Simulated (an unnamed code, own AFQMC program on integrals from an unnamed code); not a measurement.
# ZrNH3 (singlet): AFQMC on the coupled-cluster ladder at distance Zr1–N2 = 1.821 Å, def2-SVP

Aim: compute ZrNH3 (singlet) with auxiliary-field quantum Monte Carlo on the same integrals as coupled cluster, and set the energies side by side.

Computed with the unnamed code, Gaussian basis, and an in-house AFQMC program on its integrals; all values are calculated. Level: def2-SVP, frozen cores.

Plan: PBE (unrestricted); CCSD(T) on RHF; CCSDT(Q) on RHF; r2SCAN (unrestricted); PBE0 (unrestricted); B3LYP (unrestricted); wB97M-V (unrestricted); B2PLYP (unrestricted); Phaseless AFQMC, CISD trial on RHF; Phaseless AFQMC, single-determinant trial on RHF; UHF; CCSD(T) on UHF; CCSDT(Q) on UHF; Free-projection AFQMC, CISD trial on UHF.

11 further runs of the same task are left out: 11 that didn't finish.

## Step 1: What is computed

The geometry derives from a PBE0/def2-TZVP stationary point (not a proven minimum). One bond is set to the value named and the two fragments are kept rigid. No spin-orbit coupling is included. Elements past krypton take def2 core potentials.

5 atoms, charge 0, spin multiplicity 1.

Atoms are counted from 1 here; the program's logs count them from 0.

Bond lengths: Zr1–N2 1.821 Å, Zr1–H3 2.277 Å, Zr1–H4 2.420 Å, Zr1–H5 2.420 Å, N2–H3 1.025 Å, N2–H4 1.022 Å, N2–H5 1.022 Å. Angles: N2–Zr1–H3 26.1°, N2–Zr1–H4 22.7°, N2–Zr1–H5 22.7°, H3–Zr1–H4 41.4°, H3–Zr1–H5 41.4°, H4–Zr1–H5 40.0°, Zr1–N2–H3 102.6°, Zr1–N2–H4 113.7°, Zr1–N2–H5 113.7°, H3–N2–H4 109.1°, H3–N2–H5 109.1°, H4–N2–H5 108.3°, Zr1–H3–N2 51.3°, Zr1–H4–N2 43.5°, Zr1–H5–N2 43.5°.

## Step 2: PBE (unrestricted)

The input, in.yaml:

```yaml
crystal:
  periodic: [false, false, false]
  atoms:
    - {symbol: Zr, position_ang: [0.000000, 0.000538, 0.296228]}
    - {symbol: N, position_ang: [0.000000, 0.004711, -1.524767]}
    - {symbol: H, position_ang: [0.000095, -0.994727, -1.751364]}
    - {symbol: H, position_ang: [0.828533, 0.440365, -1.935074]}
    - {symbol: H, position_ang: [-0.828617, 0.440206, -1.935074]}
basis:
  gaussian: {orbitals: def2-SVP}
magnetization: {spin_polarized: true, initial_magnetization: 0}
hamiltonian: {xc: {name: PBE}}
output: {orbitals: {seedname: orbitals}}
```

Started as:

```console
$ dft run in.yaml --threads 1 --pin off --events-out ev --progress --plain --max-ram 8192MiB --backend cpu
```

Output:

```text
Functional definition: PBE
  name "PBE"
  cite "Perdew, Burke & Ernzerhof, Phys. Rev. Lett. 77, 3865 (1996) doi:10.1103/PhysRevLett.77.3865"
  parent pbe
  parameter kappa = 0.804
  parameter beta = 0.06672455060314922
  exchange = pbe_x(kappa = kappa, mu = beta*pi^2/3)
  correlation = pbe_c(beta = beta)
624 factors; their error is unknown
mean field evaluation 1: about -2800.4076 eV, gradient 4.7e1 eV
mean field evaluation 2: about -2753.0916 eV, gradient 9.8e1 eV
mean field evaluation 4: about -2809.4182 eV, gradient 1.1e1 eV
mean field evaluation 8: about -2810.1369 eV, gradient 4.0e0 eV
mean field evaluation 16: about -2810.3303 eV, gradient 2.7e-3 eV
mean field evaluation 32: about -2809.7383 eV, gradient 5.0e0 eV
mean field evaluation 64: about -2810.9532 eV, gradient 1.7e-4 eV
mean field evaluation 96: about -2810.7785 eV, gradient 3.6e0 eV
mean field evaluation 128: about -2810.5984 eV, gradient 9.2e-1 eV
mean field evaluation 160: about -2810.9175 eV, gradient 1.7e0 eV
mean field -2810.97510586 eV, -103.3014297931 hartree, gradient 6.0e-6 eV, S^2 1.051291; 7 other end points of the search recorded, 0 dependent functions left out
reference -2810.97514534 eV, -103.3014312439 hartree; 11, 11 occupied and 49, 49 virtual orbitals, 624 factors
Total energy: -2810.97514534 eV, -103.3014312439 hartree
```

Wall time 25 s (1 thread of AMD EPYC 7R13 (Zen 3), shared host); peak memory 0.74 GiB.

From the report: ⟨S²⟩ of the determinant 1.051 (pure singlet: 0.00). The determinant is far from a pure spin state, so its energy mixes those of several spin states (harmless only where they are near-degenerate, as at dissociation).

## Step 3: CCSD(T) on RHF

Changes to in.yaml since step 2:

```diff
@@ -10,4 +10,3 @@
   gaussian: {orbitals: def2-SVP}
-magnetization: {spin_polarized: true, initial_magnetization: 0}
-hamiltonian: {xc: {name: PBE}}
-output: {orbitals: {seedname: orbitals}}
+magnetization: {spin_polarized: false}
+correlation: {method: ccsd_t, electrons: outside_noble_gas, hamiltonian_folder: ham}
```

Started as:

```console
$ dft run in.yaml --threads 1 --pin off --events-out ev --progress --plain --max-ram 24576MiB --backend cuda --devices 0, --max-vram 18GiB
```

Output (excerpt; [...] marks lines left out):

```text
Functional definition: HF
  name "HF"
  cite "Fock, Z. Phys. 61, 126 (1930) doi:10.1007/BF01340294"
  parent pbe
[...]
629 factors; integrals over basis functions are off by at most 1.2e-3 eV
[...]
mean field -2788.12026405 eV, -102.4615298480 hartree, gradient 5.1e-6 eV, S^2 0.000000; 20 other end points of the search recorded, 0 dependent functions left out; unrestricted orbitals would lower it
determinant -2788.12026405 eV, -102.4615298480 hartree, with singles and doubles -2795.89078422 eV, -102.7470911971 hartree
determinant -2788.11428886 eV, -102.4613102639 hartree, with singles and doubles -2795.88783809 eV, -102.7469829288 hartree
determinant -2788.11427371 eV, -102.4613097072 hartree, with singles and doubles -2795.88850825 eV, -102.7470075570 hartree
determinant -2788.11408489 eV, -102.4613027682 hartree, with singles and doubles -2795.88377853 eV, -102.7468337429 hartree
[...]
determinant -2788.12026405 eV, -102.4615298480 hartree, with singles and doubles -2795.91321270 eV, -102.7479154289 hartree
determinant -2788.11428886 eV, -102.4613102639 hartree, with no singles and doubles
determinant -2788.11427371 eV, -102.4613097072 hartree, with singles and doubles -2795.91103096 eV, -102.7478352511 hartree
determinant -2788.11408489 eV, -102.4613027682 hartree, with singles and doubles -2795.90069311 eV, -102.7474553422 hartree
5 core orbitals not correlated: weight in the atoms' cores, before any rotation towards them, 0.897 or more for the frozen orbitals, at most 0.088 for the correlated occupied ones
reference -2788.12026405 eV, -102.4615298480 hartree; 6, 6 occupied and 49, 49 virtual orbitals, 629 factors
second order -7.03715021 eV of doubles, -0.00000000 eV of singles
cycle   1  -7.79294924 eV  change   -5.9e-7 eV  update   6.1e-6
cycle   2  -7.79294726 eV  change    2.0e-6 eV  update   5.6e-6
perturbative correction -0.29750208 eV, -0.0109329999 hartree
Total energy: -2796.21071339 eV, -102.7588483773 hartree
```

It took 30 s on 1 × NVIDIA H100 80GB HBM3 with 1 thread of AMD EPYC 7R13 (Zen 3), shared host; peak host memory 0.81 GiB.

From the report: correlation -8.0904 eV; T1 0.047; largest double amplitude 0.11.

This run also writes the integrals to the folder ham.

## Step 4: CCSDT(Q) on RHF

Changes to in.yaml since step 3:

```diff
@@ -11,2 +11,2 @@
 magnetization: {spin_polarized: false}
-correlation: {method: ccsd_t, electrons: outside_noble_gas, hamiltonian_folder: ham}
+correlation: {method: ccsdt_q, electrons: outside_noble_gas}
```

Launched as before.

Output (excerpt; [...] marks lines left out):

```text
Functional definition: HF
  name "HF"
  cite "Fock, Z. Phys. 61, 126 (1930) doi:10.1007/BF01340294"
  parent pbe
[...]
1153 factors; integrals over basis functions are off by at most 2.2e-7 eV
[...]
mean field -2788.12030358 eV, -102.4615313006 hartree, gradient 1.4e-6 eV, S^2 0.000000; 20 other end points of the search recorded, 0 dependent functions left out; unrestricted orbitals would lower it
determinant -2788.12030358 eV, -102.4615313006 hartree, with singles and doubles -2795.89083596 eV, -102.7470930988 hartree
determinant -2788.11432643 eV, -102.4613116447 hartree, with singles and doubles -2795.88788530 eV, -102.7469846640 hartree
determinant -2788.11431121 eV, -102.4613110853 hartree, with singles and doubles -2795.88855820 eV, -102.7470093926 hartree
determinant -2788.11412298 eV, -102.4613041679 hartree, with singles and doubles -2795.88382986 eV, -102.7468356293 hartree
[...]
determinant -2788.12030358 eV, -102.4615313006 hartree, with singles and doubles -2795.91326323 eV, -102.7479172855 hartree
determinant -2788.11432643 eV, -102.4613116447 hartree, with no singles and doubles
determinant -2788.11431121 eV, -102.4613110853 hartree, with singles and doubles -2795.91107979 eV, -102.7478370456 hartree
determinant -2788.11412298 eV, -102.4613041679 hartree, with singles and doubles -2795.90073283 eV, -102.7474568019 hartree
5 core orbitals not correlated: weight in the atoms' cores, before any rotation towards them, 0.897 or more for the frozen orbitals, at most 0.088 for the correlated occupied ones
reference -2788.12030358 eV, -102.4615313006 hartree; 6, 6 occupied and 49, 49 virtual orbitals, 1153 factors
second order -7.03718523 eV of doubles, -0.00000000 eV of singles
cycle   1  -7.42415465 eV  change   -3.9e-1 eV  update   1.0e-1
[...]
cycle  15  -8.16621832 eV  change   -1.7e-7 eV  update   3.0e-7
perturbative correction -0.04257332 eV, -0.0015645407 hartree
Total energy: -2796.32909522 eV, -102.7631988294 hartree
```

It took 34 s on 1 × NVIDIA H100 80GB HBM3 with 1 thread of AMD EPYC 7R13 (Zen 3), shared host; peak host memory 0.86 GiB.

From the report: correlation -8.2088 eV; T1 0.076; largest double amplitude 0.18.

## Step 5: r2SCAN (unrestricted)

Changes to in.yaml since step 4:

```diff
@@ -10,3 +10,3 @@
   gaussian: {orbitals: def2-SVP}
-magnetization: {spin_polarized: false}
-correlation: {method: ccsdt_q, electrons: outside_noble_gas}
+magnetization: {spin_polarized: true, initial_magnetization: 0}
+hamiltonian: {xc: {name: r2SCAN}}
```

Started as:

```console
$ dft run in.yaml --threads 1 --pin off --events-out ev --progress --plain --max-ram 8192MiB --backend cpu
```

Output (excerpt; [...] marks lines left out):

```text
Functional definition: r2SCAN
  name "r2SCAN"
  cite "Furness, Kaplan, Ning, Perdew & Sun, J. Phys. Chem. Lett. 11, 8208 (2020) doi:10.1021/acs.jpclett.0c02405"
  cite "Furness, Kaplan, Ning, Perdew & Sun, J. Phys. Chem. Lett. 11, 9248 (2020) doi:10.1021/acs.jpclett.0c03077"
  parent r2scan
[...]
624 factors; their error is unknown
[...]
mean field -2812.18463166 eV, -103.3458790464 hartree, gradient 9.6e-6 eV, S^2 1.172280; 8 other end points of the search recorded, 0 dependent functions left out
reference -2812.18466125 eV, -103.3458801335 hartree; 11, 11 occupied and 49, 49 virtual orbitals, 624 factors
Total energy: -2812.18466125 eV, -103.3458801335 hartree
```

Run time: 53 s. Hardware: 1 thread of AMD EPYC 7R13 (Zen 3), shared host; peak memory 0.74 GiB.

From the report: ⟨S²⟩ of the determinant 1.172 (pure singlet: 0.00). The determinant is far from a pure spin state, so its energy mixes those of several spin states (harmless only where they are near-degenerate, as at dissociation).

## Step 6: PBE0 (unrestricted)

Changes to in.yaml since step 5:

```diff
@@ -11,2 +11,3 @@
 magnetization: {spin_polarized: true, initial_magnetization: 0}
-hamiltonian: {xc: {name: r2SCAN}}
+hamiltonian: {xc: {name: PBE0}}
+output: {orbitals: {seedname: orbitals}}
```

The command is unchanged.

Output (excerpt; [...] marks lines left out):

```text
Functional definition: PBE0
  name "PBE0"
  cite "Adamo & Barone, J. Chem. Phys. 110, 6158 (1999) doi:10.1063/1.478522"
  cite "Perdew, Burke & Ernzerhof, Phys. Rev. Lett. 77, 3865 (1996) doi:10.1103/PhysRevLett.77.3865"
  parent pbe
[...]
699 factors; their error is unknown
[...]
mean field -2810.45501978 eV, -103.2823169820 hartree, gradient 9.3e-6 eV, S^2 1.049182; 12 other end points of the search recorded, 0 dependent functions left out
reference -2810.45504936 eV, -103.2823180691 hartree; 11, 11 occupied and 49, 49 virtual orbitals, 699 factors
Total energy: -2810.45504936 eV, -103.2823180691 hartree
```

It took 18 s on 1 thread of AMD EPYC 7R13 (Zen 3), shared host; peak memory 1.5 GiB.

From the report: ⟨S²⟩ of the determinant 1.049 (pure singlet: 0.00). The determinant is far from a pure spin state, so its energy mixes those of several spin states (harmless only where they are near-degenerate, as at dissociation).

## Step 7: B3LYP (unrestricted)

Changes to in.yaml since step 6:

```diff
@@ -11,3 +11,2 @@
 magnetization: {spin_polarized: true, initial_magnetization: 0}
-hamiltonian: {xc: {name: PBE0}}
-output: {orbitals: {seedname: orbitals}}
+hamiltonian: {xc: {name: B3LYP}}
```

The command is unchanged.

Output (excerpt; [...] marks lines left out):

```text
Functional definition: B3LYP
  name "B3LYP"
  cite "Stephens, Devlin, Chabalowski & Frisch, J. Phys. Chem. 98, 11623 (1994) doi:10.1021/j100096a001"
  cite "Becke, Phys. Rev. A 38, 3098 (1988) doi:10.1103/PhysRevA.38.3098"
  cite "Lee, Yang & Parr, Phys. Rev. B 37, 785 (1988) doi:10.1103/PhysRevB.37.785"
  cite "Vosko, Wilk & Nusair, Can. J. Phys. 58, 1200 (1980) doi:10.1139/p80-159"
[...]
668 factors; their error is unknown
[...]
mean field -2813.11567439 eV, -103.3800942356 hartree, gradient 5.8e-6 eV, S^2 1.021255; 13 other end points of the search recorded, 0 dependent functions left out
reference -2813.11587522 eV, -103.3801016158 hartree; 11, 11 occupied and 49, 49 virtual orbitals, 668 factors
Total energy: -2813.11587522 eV, -103.3801016158 hartree
```

Run time: 24 s. Hardware: 1 thread of AMD EPYC 7R13 (Zen 3), shared host; peak memory 1.5 GiB.

From the report: ⟨S²⟩ of the determinant 1.021 (pure singlet: 0.00). The determinant is far from a pure spin state, so its energy mixes those of several spin states (harmless only where they are near-degenerate, as at dissociation).

## Step 8: wB97M-V (unrestricted)

Changes to in.yaml since step 7:

```diff
@@ -11,2 +11,3 @@
 magnetization: {spin_polarized: true, initial_magnetization: 0}
-hamiltonian: {xc: {name: B3LYP}}
+hamiltonian: {xc: {name: wB97M-V}}
+output: {orbitals: {seedname: orbitals}}
```

Launched as before.

Output (excerpt; [...] marks lines left out):

```text
Functional definition: wB97M-V
  name "wB97M-V"
  cite "Mardirossian & Head-Gordon, J. Chem. Phys. 144, 214110 (2016) doi:10.1063/1.4952647"
  cite "Becke, J. Chem. Phys. 107, 8554 (1997) doi:10.1063/1.475007"
  cite "Vydrov & Van Voorhis, J. Chem. Phys. 133, 244103 (2010) doi:10.1063/1.3521275"
  # Of w^i u^j: cxij and so on, Table III.
[...]
  gx(w, u) = 1 - cx + cx01*u + cx10*w
  gss(w, u) = css00 + css04*u^4 + css10*w + css20*w^2 + css43*w^4*u^3
  gos(w, u) = cos00 + cos10*w + (cos20 + cos21*u)*w^2 + (cos60 + cos61*u)*w^6
[...]
      + integral(e_c_pw_mod_opposite_spin*gos(b97_w_opposite, b97_u_opposite)) + vv10(b, c)
653 factors; their error is unknown
178 factors; integrals over basis functions are off by at most 4.0e-5 eV
[...]
mean field -2809.24539466 eV, -103.2378640788 hartree, gradient 9.5e-6 eV, S^2 1.005341; 9 other end points of the search recorded, 0 dependent functions left out
reference -2809.24543873 eV, -103.2378656985 hartree; 11, 11 occupied and 49, 49 virtual orbitals, 653 factors
Total energy: -2809.24543873 eV, -103.2378656985 hartree
```

It took 81 s on 1 thread of AMD EPYC 7R13 (Zen 3), shared host; peak memory 1.5 GiB.

From the report: ⟨S²⟩ of the determinant 1.005 (pure singlet: 0.00). The determinant is far from a pure spin state, so its energy mixes those of several spin states (harmless only where they are near-degenerate, as at dissociation).

## Step 9: B2PLYP (unrestricted)

Changes to in.yaml since step 8:

```diff
@@ -11,3 +11,3 @@
 magnetization: {spin_polarized: true, initial_magnetization: 0}
-hamiltonian: {xc: {name: wB97M-V}}
-output: {orbitals: {seedname: orbitals}}
+hamiltonian: {xc: {name: B2PLYP}}
+correlation: {electrons: outside_noble_gas}
```

The command is unchanged.

Output (excerpt; [...] marks lines left out):

```text
Functional definition: B2PLYP
  name "B2PLYP"
  cite "Grimme, J. Chem. Phys. 124, 034108 (2006) doi:10.1063/1.2148954"
  cite "Becke, Phys. Rev. A 38, 3098 (1988) doi:10.1103/PhysRevA.38.3098"
  cite "Lee, Yang & Parr, Phys. Rev. B 37, 785 (1988) doi:10.1103/PhysRevB.37.785"
[...]
629 factors; integrals over basis functions are off by at most 1.2e-3 eV
[...]
mean field -2804.03072612 eV, -103.0462285448 hartree, gradient 2.1e-6 eV, S^2 1.033830; 11 other end points of the search recorded, 0 dependent functions left out
5 core orbitals not correlated: weight in the atoms' cores, before any rotation towards them, 0.935 or more for the frozen orbitals, at most 0.059 for the correlated occupied ones
reference -2804.03085106 eV, -103.0462331359 hartree; 6, 6 occupied and 49, 49 virtual orbitals, 629 factors
second order -8.54113667 eV of doubles, -0.00000000 eV of singles
Total energy: -2806.33695795 eV, -103.1309810013 hartree
```

Wall time 17 s (1 thread of AMD EPYC 7R13 (Zen 3), shared host); peak memory 1.5 GiB.

From the report: ⟨S²⟩ of the determinant 1.034 (pure singlet: 0.00). The determinant is far from a pure spin state, so its energy mixes those of several spin states (harmless only where they are near-degenerate, as at dissociation).

## Step 10: Phaseless AFQMC, CISD trial on RHF

It reads the integrals that the CCSD(T) run on this determinant wrote.

Started as:

```console
$ afqmc ham --method phaseless --trial cisd --walkers 4000 --populations 20 --least-time 60 --time-step 0.005 --steps-per-block 50 --equilibration-blocks 40 --max-blocks 4000 --target-error 0.00021 --factor-cut 1e-05 --seed 8538 --release-times 0.24,0.51,0.99,1.62,2.4 --release-step 0.03 --release-every 3 --taylor-order 6
```

Output:

```text
orbitals 55  electrons 6 6  factors 482 of 629
reference energy -102.46152985 Eh
CCSD correlation -0.28638522 Eh in 30 cycles, weight of the determinant in the CISD state 0.7866
energy of the start -102.747917 Eh
 block  time / (1/Eh)  mean weight  energy / Eh
     1     0.250  1.0002  -102.743960
     2     0.500  1.0003  -102.746661
     3     0.750  1.0001  -102.748959
     4     1.000  0.9999  -102.750889
     5     1.250  0.9999  -102.752023
     6     1.500  1.0001  -102.753929
     7     1.750  1.0000  -102.754461
     8     2.000  1.0001  -102.754611
     9     2.250  0.9996  -102.754735
    10     2.500  0.9999  -102.756267
    11     2.750  1.0001  -102.756205
    13     3.250  1.0001  -102.756648
    15     3.750  0.9998  -102.756020
    17     4.250  0.9999  -102.759028
    19     4.750  1.0001  -102.757820
    21     5.250  0.9998  -102.757496
    23     5.750  0.9999  -102.758308
    25     6.250  0.9998  -102.757981
    27     6.750  1.0004  -102.758170
    29     7.250  0.9996  -102.758383
    31     7.750  1.0005  -102.757985
    33     8.250  1.0001  -102.758162
    35     8.750  0.9999  -102.760457
    37     9.250  0.9999  -102.759264
    39     9.750  1.0002  -102.761273
    41    10.250  0.9998  -102.760336
    43    10.750  1.0001  -102.759186
    45    11.250  1.0001  -102.762198
    47    11.750  0.9999  -102.760004
    49    12.250  1.0001  -102.759866
    51    12.750  0.9996  -102.758768
    53    13.250  1.0000  -102.758565
    55    13.750  0.9998  -102.757749
    57    14.250  1.0000  -102.757391
    59    14.750  0.9995  -102.757260
    61    15.250  0.9999  -102.760489
    63    15.750  1.0001  -102.759126
    65    16.250  1.0001  -102.759489
    67    16.750  1.0002  -102.760651
    69    17.250  1.0001  -102.760597
    71    17.750  1.0000  -102.762569
    73    18.250  0.9998  -102.759122
    75    18.750  0.9999  -102.760004
    77    19.250  0.9998  -102.760700
    79    19.750  1.0000  -102.760139
    81    20.250  0.9997  -102.760552
    83    20.750  1.0001  -102.759318
    85    21.250  1.0004  -102.759687
    87    21.750  0.9999  -102.757716
    89    22.250  1.0000  -102.759369
    91    22.750  1.0001  -102.760747
    93    23.250  1.0002  -102.762189
    95    23.750  1.0000  -102.760695
    97    24.250  0.9998  -102.760656
    99    24.750  0.9997  -102.761367
   101    25.250  1.0002  -102.758839
   103    25.750  1.0000  -102.763100
   105    26.250  0.9995  -102.761152
   107    26.750  0.9998  -102.759329
   109    27.250  1.0000  -102.761693
   111    27.750  1.0002  -102.760257
   113    28.250  1.0000  -102.758215
error from the spread of 20 populations
released: time / (1/Eh)  energy / Eh  error  mean overlap
  0.24  -102.760042  0.000276  0.9993
  0.51  -102.760207  0.000257  0.9986
  0.99  -102.760902  0.000203  0.9932
  1.62  -102.760701  0.000384  0.9904
  2.40  -102.760477  0.000328  0.9938
energy -102.759942 +/- 0.000241 Eh
```

Energy -2796.2405 ± 0.0066 eV. Caveats: constraint bias not in the error.

(Continued in part 2 of 2.)
